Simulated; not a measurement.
# BN: equation of state, part 2 of 4

How stiff is BN, and at what volume does the pressure vanish? The cell is scaled evenly, atoms carried along, and solved with LAPW, PAW and all-electron datasets made for the crystal.

DFT PBEsol; a database cell (COD). «Crystal datasets» are all-electron PAW datasets made for this crystal. Earlier steps stand in the parts before.

### Step 5. Volume × 0.99, LAPW

input.yaml reads:

```yaml
crystal:
  lattice:
    - [2.4956170876, 0.0, 0.0]
    - [-1.2478085438, 2.161267796, 0.0]
    - [0.0, 0.0, 6.6389215727]
  atoms:
    - { symbol: B, position: [0.3333333333, 0.6666666667, 0.25] }
    - { symbol: B, position: [0.6666666667, 0.3333333333, 0.75] }
    - { symbol: "N", position: [0.3333333333, 0.6666666667, 0.75] }
    - { symbol: "N", position: [0.6666666667, 0.3333333333, 0.25] }
kpoints:
  mp_grid: { grid: [11, 11, 4] }
  band_path:
    path:
      - [0.0, 0.0, 0.0]
      - [0.5, 0.0, 0.0]
      - [0.3333333333, 0.3333333333, 0.0]
      - [0.0, 0.0, 0.0]
      - [0.0, 0.0, 0.5]
      - [0.5, 0.0, 0.5]
      - [0.3333333333, 0.3333333333, 0.5]
      - [0.0, 0.0, 0.5]
      - [0.5, 0.0, 0.5]
    npoints: 5
scf:
  occupations: { method: fermi_dirac, width: 0.03 }
hamiltonian:
  xc: pbesol
  pseudopotentials: { kind: all_electron, lapw: { basis_error: 0.0005 } }
output:
  forces: true
  stress: true
  eigenvalues: true
```

On the command line:

```
dft run input.yaml --threads 1 --pin off --max-ram 4096MiB --backend cpu --events-out ev --progress --plain --runs-dir out
```

The program printed, cut to the lines that bear on the results:

```text
LAPW: plane waves up to 12.288 Å⁻¹, error target 5.0e-4 eV per atom; small_component_spin mean_spin; B in spheres of 0.683 Å, 5 of its electrons in bands, Dirac shells []; N in spheres of 0.757 Å, 7 of its electrons in bands, Dirac shells []
[...]
Pseudopotentials: kind: all_electron
Pseudopotential: B, LAPW, valence charge 5, Koelling and Harmon's equation, gaussian nucleus
[...]
--- Stress (GPa, compression-positive) ---
        3.879450      -0.000000       0.000000
       -0.000000       3.879450       0.000000
        0.000000       0.000000       0.952166
  P = ⅓ Tr σ = 2.9037 GPa (29.037 kbar)
--- Band table (eV; the first three rows and the last of 48) ---
  k-point 0: bands = ["-367.8765", "-367.8765", "-165.6035", "-165.6035", "-12.9100", "-12.6070", "-1.4321", "0.7420", "3.6081", "3.6081", "3.6452", "3.6452", "9.9683", "15.1219", "16.5017", "16.5017"]
[...]
```

It took 33 s on 1 thread of Arm Neoverse V1, shared host; peak memory 0.43 GiB.

In short: pressure 2.90 GPa; gap 4.16 eV, indirect from M–K to M.

### Step 6. Volume × 0.99, PAW

input.yaml reads:

```yaml
crystal:
  lattice:
    - [2.4956170876, 0.0, 0.0]
    - [-1.2478085438, 2.161267796, 0.0]
    - [0.0, 0.0, 6.6389215727]
  atoms:
    - { symbol: B, position: [0.3333333333, 0.6666666667, 0.25] }
    - { symbol: B, position: [0.6666666667, 0.3333333333, 0.75] }
    - { symbol: "N", position: [0.3333333333, 0.6666666667, 0.75] }
    - { symbol: "N", position: [0.6666666667, 0.3333333333, 0.25] }
kpoints:
  mp_grid: { grid: [11, 11, 4] }
scf:
  occupations: { method: fermi_dirac, width: 0.03 }
hamiltonian:
  xc: pbesol
  pseudopotentials: { kind: paw }
output:
  forces: true
  stress: true
  eigenvalues: true
  efg: { contact_densities: true }
  write_density: true
  write_potential: true
  elf: true
  volumetric_format: npy
```

On the command line:

```
dft run input.yaml --threads 1 --pin off --max-ram 4096MiB --backend cpu --events-out ev --progress --plain --runs-dir out
```

The program printed:

```text
Engine: dft
Pseudopotentials: kind: paw
Pseudopotential: B, paw, valence charge 3, recommended cutoff 420 eV (normal)
Pseudopotential: N, paw, valence charge 5, recommended cutoff 420 eV (normal)
Functional definition: PBEsol
  exchange = pbesol_x
  correlation = pbesol_c
Crystal: 4 atoms, lattice volume = 35.808 Å³
Basis set: ecut = 420 eV, 689 PW (Γ), exchange–correlation on 36×36×90 points (8 copies of the dense FFT grid, shifted against one another)
Bands: 12, of which v1, the nominal top of the filled ones, is band 8 counted from 1 (7 counted from 0)
Symmetry: 24 space group operations
Space group: P63/mmc (ITA 194), of the structure as read, at distance tolerance 3.3e-5 Å
k-points: 48 of 484
Non-local potential: B, projectors of the file, l = 0: 2, l = 1: 2, l = 2: 1
Non-local potential: N, projectors of the file, l = 0: 2, l = 1: 2, l = 2: 1
PAW form: soft (Blöchl's): semilocal exchange-correlation on the pseudo side does not see the compensation charge
PAW frozen core: B, regenerated for the run's functional, and the local potential with it (the file was generated under x = pbe(κ = 0.804, μ = 0.2195149727645171), c = pbe(β = 0.06672455060314922))
PAW frozen core: N, regenerated for the run's functional, and the local potential with it (the file was generated under x = pbe(κ = 0.804, μ = 0.2195149727645171), c = pbe(β = 0.06672455060314922))
PAW one-centre angular grid: B, 110 points (default); XC on 64 Gauss nodes
PAW one-centre angular grid: N, 110 points (default); XC on 64 Gauss nodes
Initial density: superposition of atomic densities (neutral atoms: chi_scale 0, normalization atom), corrected by the library's trained network
Initial wavefunctions: pseudopotential atomic-orbital guess
Functional: x = pbesol(κ = 0.804, μ = 0.12345679012345678), c = pbesol(β = 0.046)
SCF iter   1: F=—  HF=-1067.556647 eV  |F-HF|=—  |Δ(HF+E_count)|=         —  Δρ=8.56e-3  dr2=2.38e-2  ethr=1.77e-3  ⟨swp⟩=6.5  Hψ=3550  notcnv=0
preconditioner: auto → none  [insulator: Δε(μ)=4.153 eV  Ē_g=15.765 eV  σ=0.030 eV  W_gap=1.00  n_scr=4 (ndim 8)  ℏωp=24.8 eV  f_vac=0.022  D(μ)=0.00/eV (n_scr^D=0)  ε∞_Penn≈3.5]
SCF iter   2: F=—  HF=-1067.550841 eV  |F-HF|=—  |Δ(HF+E_count)|=   5.81e-3  Δρ=3.00e-3  dr2=2.22e-3  ethr=1.49e-4  ⟨swp⟩=2.7  Hψ=1476  notcnv=0
SCF iter   3: F=—  HF=-1067.550328 eV  |F-HF|=—  |Δ(HF+E_count)|=   5.13e-4  Δρ=8.21e-4  dr2=1.54e-4  ethr=1.39e-5  ⟨swp⟩=2.1  Hψ=971  notcnv=0
SCF iter   4: F=—  HF=-1067.550412 eV  |F-HF|=—  |Δ(HF+E_count)|=   8.35e-5  Δρ=1.36e-4  dr2=2.91e-6  ethr=9.64e-7  ⟨swp⟩=2.7  Hψ=971  notcnv=0
SCF iter   5: F=—  HF=-1067.550417 eV  |F-HF|=—  |Δ(HF+E_count)|=   5.08e-6  Δρ=1.58e-5  dr2=4.42e-8  ethr=1.82e-8  ⟨swp⟩=2.1  Hψ=884  notcnv=0
SCF iter   6: F=-1067.550417 eV  HF=-1067.550417 eV  |F-HF|=1.09e-9  |Δ(HF+E_count)|=   5.94e-8  Δρ=1.21e-6  dr2=2.86e-10  ethr=2.76e-10  ⟨swp⟩=5.5  Hψ=3315  notcnv=0
SCF 1 converged in 6 iterations: F = -1067.550417 eV  dr2 = 2.86e-10
SCF converged after 6 iterations
Free energy (F): -1067.550417 eV
Harris-Foulkes:  -1067.550417 eV  (|F-HF|=1.09e-9)
Internal energy: -1067.550417 eV  (E = F + TS)
E sigma→0 (E₀):  -1067.550417 eV
Fermi energy:    6.882783 eV
--- Per-component energies (eV) ---
  E_band       = -38.599241
  E_kinetic    = 366.609047
  E_local      = -692.818868  (includes V_loc(G=0)·N_el)
  E_nonlocal   = 116.233646
  E_hartree    = 222.583980
  E_xc         = -182.713307
  E_vxc        = -227.699884  (∫ρ·V_xc dr)
  E_paw        = -397.984705  (= ΣΔE_a)
  E_vpaw       = -46.091493  (= ΣTr[D̂ρ^β])
  E_aug_tail   = 0.000191  (compensation charges beyond the density's cutoff)
  E_ewald      = -499.546022
  E_core_change = 0.085620  (= ΣΔE_core)
  E_smearing   = -0.000000  (= −TS)
  E_closure    = 0.000000  (closes the sum)
  Σ components = -1067.550417   (vs F -1067.550417, Δ=0.00e0)
--- Forces (eV/Å), atoms counted from 1 ---
  atom   1  B      0.00000000    -0.00000000    -0.00000000
  atom   2  B      0.00000000     0.00000000     0.00000000
  atom   3  N     -0.00000000    -0.00000000     0.00000000
  atom   4  N     -0.00000000     0.00000000    -0.00000000
  max |Σ_I F_I| component: 2.68e-16 eV/Å
--- Stress (GPa, compression-positive) ---
        3.923767      -0.000000       0.000000
       -0.000000       3.923767       0.000000
        0.000000       0.000000       0.930804
  P = ⅓ Tr σ = 2.9261 GPa (29.261 kbar)
--- PAW observables at the nuclei: V_zz in 10²¹ V/m², potentials from the cell's mean, atoms counted from 1 ---
  atom   1  B  V_zz =    +2.813494   η = 0.0000   by run symmetry: allowed
            electrostatic potential = -322.309084 V   contact ρ = 482.152704 e/Å³
  atom   2  B  V_zz =    +2.813494   η = 0.0000   by run symmetry: allowed
            electrostatic potential = -322.309084 V   contact ρ = 482.152704 e/Å³
  atom   3  N  V_zz =    -0.008722   η = 0.0000   by run symmetry: allowed
            electrostatic potential = -511.913578 V   contact ρ = 1401.147323 e/Å³
  atom   4  N  V_zz =    -0.008722   η = 0.0000   by run symmetry: allowed
            electrostatic potential = -511.913578 V   contact ρ = 1401.147323 e/Å³
--- Band table (eV; the first three rows and the last of 48) ---
  k-point 0: bands = ["-13.0969", "-12.7936", "-1.6206", "0.5532", "3.4257", "3.4257", "3.4631", "3.4631", "9.7777", "14.9321", "16.3298", "16.3298"]
  k-point 1: bands = ["-13.0548", "-12.8406", "-1.3565", "0.1581", "3.4314", "3.4314", "3.4579", "3.4579", "10.4924", "14.0258", "16.3480", "16.3480"]
  k-point 2: bands = ["-12.9503", "-12.9503", "-0.6612", "-0.6612", "3.4439", "3.4439", "3.4439", "3.4439", "12.1913", "12.1913", "16.3915", "16.3915"]
  k-point 47: bands = ["-9.2710", "-9.2710", "-3.4353", "-3.4353", "-2.0827", "-2.0827", "4.6017", "4.6017", "9.3891", "9.3891", "16.6641", "16.6641"]
```

It took 2.8 s on 1 thread of Arm Neoverse V1, shared host; peak memory 0.31 GiB.

This run gives: pressure 2.93 GPa; gap on the k mesh 4.25 eV; Vzz B1 2.81 (η = 0.00), N3 -0.01 (η = 0.00) (10²¹ V/m²).

### Step 7. Volume × 0.99, crystal datasets

input.yaml: that of step 6 with these lines changed.

```diff
@@ -16,3 +16,3 @@
   xc: pbesol
-  pseudopotentials: { kind: paw }
+  pseudopotentials: { kind: all_electron, datasets: crystal }
 output:
@@ -22,5 +22 @@
   efg: { contact_densities: true }
-  write_density: true
-  write_potential: true
-  elf: true
-  volumetric_format: npy
```

On the command line:

```
dft run input.yaml --threads 1 --pin off --max-ram 4096MiB --backend cpu --events-out ev --progress --plain --runs-dir out
```

The program printed:

```text
hamiltonian.pseudopotentials.datasets: crystal makes datasets for this crystal and solves the spheres of its atoms anew in each pass: cutoff 580.0 eV, the density's 2320.0 eV; for an error of 0.50 meV an atom under PBE, 2.0 meV for the cell; an energy difference from a run of another recipe may be off by several times the error for the cell, under r2SCAN by more, where some 0.1 meV an atom stays at smaller errors; B in spheres of 0.651 Å, 3 of its electrons in bands, 2 on its site; N in spheres of 0.783 Å, 5 of its electrons in bands; only band paths and densities of states list, in semicore columns, the levels of the semicore shells that are solved separately: 1s of B
Engine: dft
Pseudopotentials: kind: all_electron
Pseudopotential: B, paw, valence charge 5, recommended cutoff 580 eV (normal), Koelling and Harmon's equation, gaussian nucleus
Pseudopotential: N, paw, valence charge 5, recommended cutoff 580 eV (normal), Koelling and Harmon's equation, gaussian nucleus
Functional definition: PBEsol
  exchange = pbesol_x
  correlation = pbesol_c
Crystal: 4 atoms, lattice volume = 35.808 Å³
Basis set: ecut = 580 eV, 1119 PW (Γ), exchange–correlation on 40×40×108 points (8 copies of the dense FFT grid, shifted against one another)
Bands: 12, of which v1, the nominal top of the filled ones, is band 8 counted from 1 (7 counted from 0)
Symmetry: 24 space group operations
Space group: P63/mmc (ITA 194), of the structure as read, at distance tolerance 3.3e-5 Å
k-points: 48 of 484
Non-local potential: B, projectors of the file, l = 0: 1, l = 1: 1
Non-local potential: N, projectors of the file, l = 0: 1, l = 1: 1
PAW form: soft (Blöchl's): semilocal exchange-correlation on the pseudo side does not see the compensation charge
PAW one-centre angular grid: B, 110 points (default); XC on its mesh's 1835 points in the sphere
PAW one-centre angular grid: N, 110 points (default); XC on its mesh's 1875 points in the sphere
Initial density: superposition of atomic densities (neutral atoms: chi_scale 0, normalization atom)
Initial wavefunctions: pseudopotential atomic-orbital guess
Functional: x = pbesol(κ = 0.804, μ = 0.12345679012345678), c = pbesol(β = 0.046)
iter 1 solved again at ethr=6.19e-2 eV; its pass at ethr=1.00e-1 eV (dr2=9.90e0 eV) is discarded
SCF iter   1: F=—  HF=-4323.446092 eV  |F-HF|=—  |Δ(HF+E_count)|=         —  Δρ=1.72e-1  dr2=9.96e0  ethr=6.19e-2  ⟨swp⟩=2.1  Hψ=3557  notcnv=0
preconditioner: auto → none  [insulator: Δε(μ)=6.121 eV  Ē_g=17.237 eV  σ=0.030 eV  W_gap=1.00  n_scr=4 (ndim 8)  ℏωp=24.8 eV  f_vac=0.000  D(μ)=0.00/eV (n_scr^D=0)  ε∞_Penn≈3.1]
SCF iter   2: F=—  HF=-4320.651116 eV  |F-HF|=—  |Δ(HF+E_count)|=    2.79e0  Δρ=7.25e-2  dr2=1.03e0  ethr=6.19e-2  ⟨swp⟩=3.3  Hψ=1600  notcnv=0  defer=1
SCF iter   3: F=—  HF=-4320.399217 eV  |F-HF|=—  |Δ(HF+E_count)|=   2.52e-1  Δρ=2.20e-2  dr2=1.19e-1  ethr=6.46e-3  ⟨swp⟩=3.2  Hψ=1510  notcnv=0  defer=6
iter 4 solved again at ethr=1.88e-5 eV; its pass at ethr=7.42e-4 eV (dr2=3.01e-3 eV) is discarded
SCF iter   4: F=—  HF=-4320.397590 eV  |F-HF|=—  |Δ(HF+E_count)|=   1.63e-3  Δρ=3.13e-3  dr2=2.63e-3  ethr=1.88e-5  ⟨swp⟩=3.8  Hψ=3245  notcnv=0  defer=33
eigensolver tolerance schedule: the retry pair's looser diagonalisation over-reported the residual by 0.14 of it (diagonalisation noise at 0.15 of the residual, at the tolerance the schedule requests for it); recorded, not acted on — ethr = c·dr2/N_el stays at c = 1.0e-1
SCF iter   5: F=—  HF=-4320.397873 eV  |F-HF|=—  |Δ(HF+E_count)|=   2.83e-4  Δρ=9.90e-4  dr2=1.70e-4  ethr=1.65e-5  ⟨swp⟩=3.1  Hψ=1121  notcnv=0  defer=11
SCF iter   6: F=—  HF=-4320.398102 eV  |F-HF|=—  |Δ(HF+E_count)|=   2.29e-4  Δρ=1.28e-4  dr2=1.49e-6  ethr=1.06e-6  ⟨swp⟩=3.2  Hψ=1740  notcnv=0  defer=8
SCF iter   7: F=—  HF=-4320.398113 eV  |F-HF|=—  |Δ(HF+E_count)|=   1.10e-5  Δρ=3.32e-5  dr2=2.75e-7  ethr=9.28e-9  ⟨swp⟩=3.1  Hψ=1363  notcnv=0  defer=4
SCF iter   8: F=-4320.398113 eV  HF=-4320.398113 eV  |F-HF|=3.11e-10  |Δ(HF+E_count)|=   5.12e-8  Δρ=2.45e-6  dr2=6.45e-10  ethr=1.72e-9  ⟨swp⟩=3.0  Hψ=1155  notcnv=0  defer=2
SCF 1 converged in 8 iterations: F = -4320.398108 eV  dr2 = 6.45e-10
  Residual-converged pass: ⟨swp⟩=3.9  Hψ=1502  notcnv=0  max |occ|·‖R‖ = 6.7e-6 eV (tolerance 6.7e-6 eV)  dr2=2.67e-10  dr2_onsite=2.68e-10  max |Δocc| = 0.0e0
SCF converged after 8 iterations
Free energy (F): -4320.398108 eV
Harris-Foulkes:  -4320.398108 eV  (|F-HF|=3.11e-10)
Internal energy: -4320.398108 eV  (E = F + TS)
E sigma→0 (E₀):  -4320.398108 eV
Past the cutoff: the bands carry plane waves up to 1.75 times it, of which those up to 1.5 times it add -0.000132 eV an atom, each by itself; the spheres take 0.000151 eV an atom off the energy for waves past 1.75 times it
By the cutoff:   a pressure is off by up to 0.008 GPa (1.2 times the spheres' own share and the shells' term, over an atom's volume, and 0.004 GPa: a bound that held against runs at twice the plane waves)
Past the cutoffs: a stress includes 0.0049 GPa for waves and charges beyond them, in addition to the slope of what the spheres take
In the spheres:  the bands' charges fall short by 7.5e-7 e at most (sound up to 1e-3), those of shells solved beside the bands by 1.0e-8 e (sound up to 5e-4)
Fermi energy:    7.068717 eV
--- Per-component energies (eV) ---
  The terms above E_closure are by the made datasets' own strengths, without shells solved beside the bands.
--- Forces (eV/Å), atoms counted from 1 ---
  atom   1  B      0.00000000    -0.00000000    -0.00000000
  atom   2  B      0.00000000     0.00000000     0.00000000
  atom   3  N      0.00000000    -0.00000000     0.00000000
  atom   4  N      0.00000000     0.00000000    -0.00000000
  max |Σ_I F_I| component: 5.55e-17 eV/Å
--- Stress (GPa, compression-positive) ---
        3.879079       0.000000       0.000000
       -0.000000       3.879079       0.000000
        0.000000       0.000000       0.955776
  P = ⅓ Tr σ = 2.9046 GPa (29.046 kbar)
  It holds what live shells' own plane waves past their cutoff add
--- PAW observables at the nuclei: V_zz in 10²¹ V/m², potentials from the cell's mean, atoms counted from 1 ---
  atom   1  B  V_zz =    +2.877945   η = 0.0000   by run symmetry: allowed
            electrostatic potential = -321.502836 V   contact ρ = 482.171205 e/Å³
  atom   2  B  V_zz =    +2.877945   η = 0.0000   by run symmetry: allowed
            electrostatic potential = -321.502836 V   contact ρ = 482.171205 e/Å³
  atom   3  N  V_zz =    +0.149563   η = 0.0000   by run symmetry: allowed
            electrostatic potential = -511.078738 V   contact ρ = 1401.389217 e/Å³
  atom   4  N  V_zz =    +0.149563   η = 0.0000   by run symmetry: allowed
            electrostatic potential = -511.078738 V   contact ρ = 1401.389217 e/Å³
--- Band table (eV; the first three rows and the last of 48) ---
  k-point 0: bands = ["-12.9099", "-12.6070", "-1.4321", "0.7420", "3.6081", "3.6081", "3.6452", "3.6452", "9.9684", "15.1219"]
  k-point 1: bands = ["-12.8680", "-12.6540", "-1.1682", "0.3462", "3.6135", "3.6135", "3.6397", "3.6397", "10.6837", "14.2178"]
  k-point 2: bands = ["-12.7635", "-12.7635", "-0.4724", "-0.4724", "3.6266", "3.6266", "3.6266", "3.6266", "12.3840", "12.3840"]
  k-point 47: bands = ["-9.0836", "-9.0836", "-3.2474", "-3.2474", "-1.8953", "-1.8953", "4.7901", "4.7901", "9.5757", "9.5757"]
```

Run time: 8.9 s. Hardware: 1 thread of Arm Neoverse V1, shared host; peak memory 0.48 GiB.

Read from it: pressure 2.90 GPa; gap on the k mesh 4.25 eV; Vzz B1 2.88 (η = 0.00), N3 0.15 (η = 0.00) (10²¹ V/m²).

### Step 8. Volume × 1.02, LAPW

input.yaml reads:

```yaml
crystal:
  lattice:
    - [2.5205749141, 0.0, 0.0]
    - [-1.2602874571, 2.1828819078, 0.0]
    - [0.0, 0.0, 6.7053151929]
  atoms:
    - { symbol: B, position: [0.3333333333, 0.6666666667, 0.25] }
    - { symbol: B, position: [0.6666666667, 0.3333333333, 0.75] }
    - { symbol: "N", position: [0.3333333333, 0.6666666667, 0.75] }
    - { symbol: "N", position: [0.6666666667, 0.3333333333, 0.25] }
kpoints:
  mp_grid: { grid: [11, 11, 4] }
  band_path:
    path:
      - [0.0, 0.0, 0.0]
      - [0.5, 0.0, 0.0]
      - [0.3333333333, 0.3333333333, 0.0]
      - [0.0, 0.0, 0.0]
      - [0.0, 0.0, 0.5]
      - [0.5, 0.0, 0.5]
      - [0.3333333333, 0.3333333333, 0.5]
      - [0.0, 0.0, 0.5]
      - [0.5, 0.0, 0.5]
    npoints: 5
scf:
  occupations: { method: fermi_dirac, width: 0.03 }
hamiltonian:
  xc: pbesol
  pseudopotentials: { kind: all_electron, lapw: { basis_error: 0.0005 } }
output:
  forces: true
  stress: true
  eigenvalues: true
```

On the command line:

```
dft run input.yaml --threads 1 --pin off --max-ram 4096MiB --backend cpu --events-out ev --progress --plain --runs-dir out
```

The program printed, cut to the lines that bear on the results:

```text
LAPW: plane waves up to 12.163 Å⁻¹, error target 5.0e-4 eV per atom; small_component_spin mean_spin; B in spheres of 0.689 Å, 5 of its electrons in bands, Dirac shells []; N in spheres of 0.766 Å, 7 of its electrons in bands, Dirac shells []
[...]
Pseudopotentials: kind: all_electron
Pseudopotential: B, LAPW, valence charge 5, Koelling and Harmon's equation, gaussian nucleus
[...]
--- Stress (GPa, compression-positive) ---
       -6.698469       0.000000       0.000000
       -0.000000      -6.698469      -0.000000
        0.000000      -0.000000       0.678702
  P = ⅓ Tr σ = -4.2394 GPa (-42.394 kbar)
--- Band table (eV; the first three rows and the last of 48) ---
  k-point 0: bands = ["-368.2814", "-368.2814", "-166.0710", "-166.0710", "-13.0077", "-12.7242", "-1.5252", "0.5670", "3.2902", "3.2902", "3.3256", "3.3256", "9.6275", "14.6240", "15.9729", "15.9729"]
[...]
```

Run time: 33 s. Hardware: 1 thread of Arm Neoverse V1, shared host; peak memory 0.43 GiB.

This run gives: pressure -4.24 GPa; gap 4.13 eV, indirect from M–K to M.

[end of part 2 of 4]
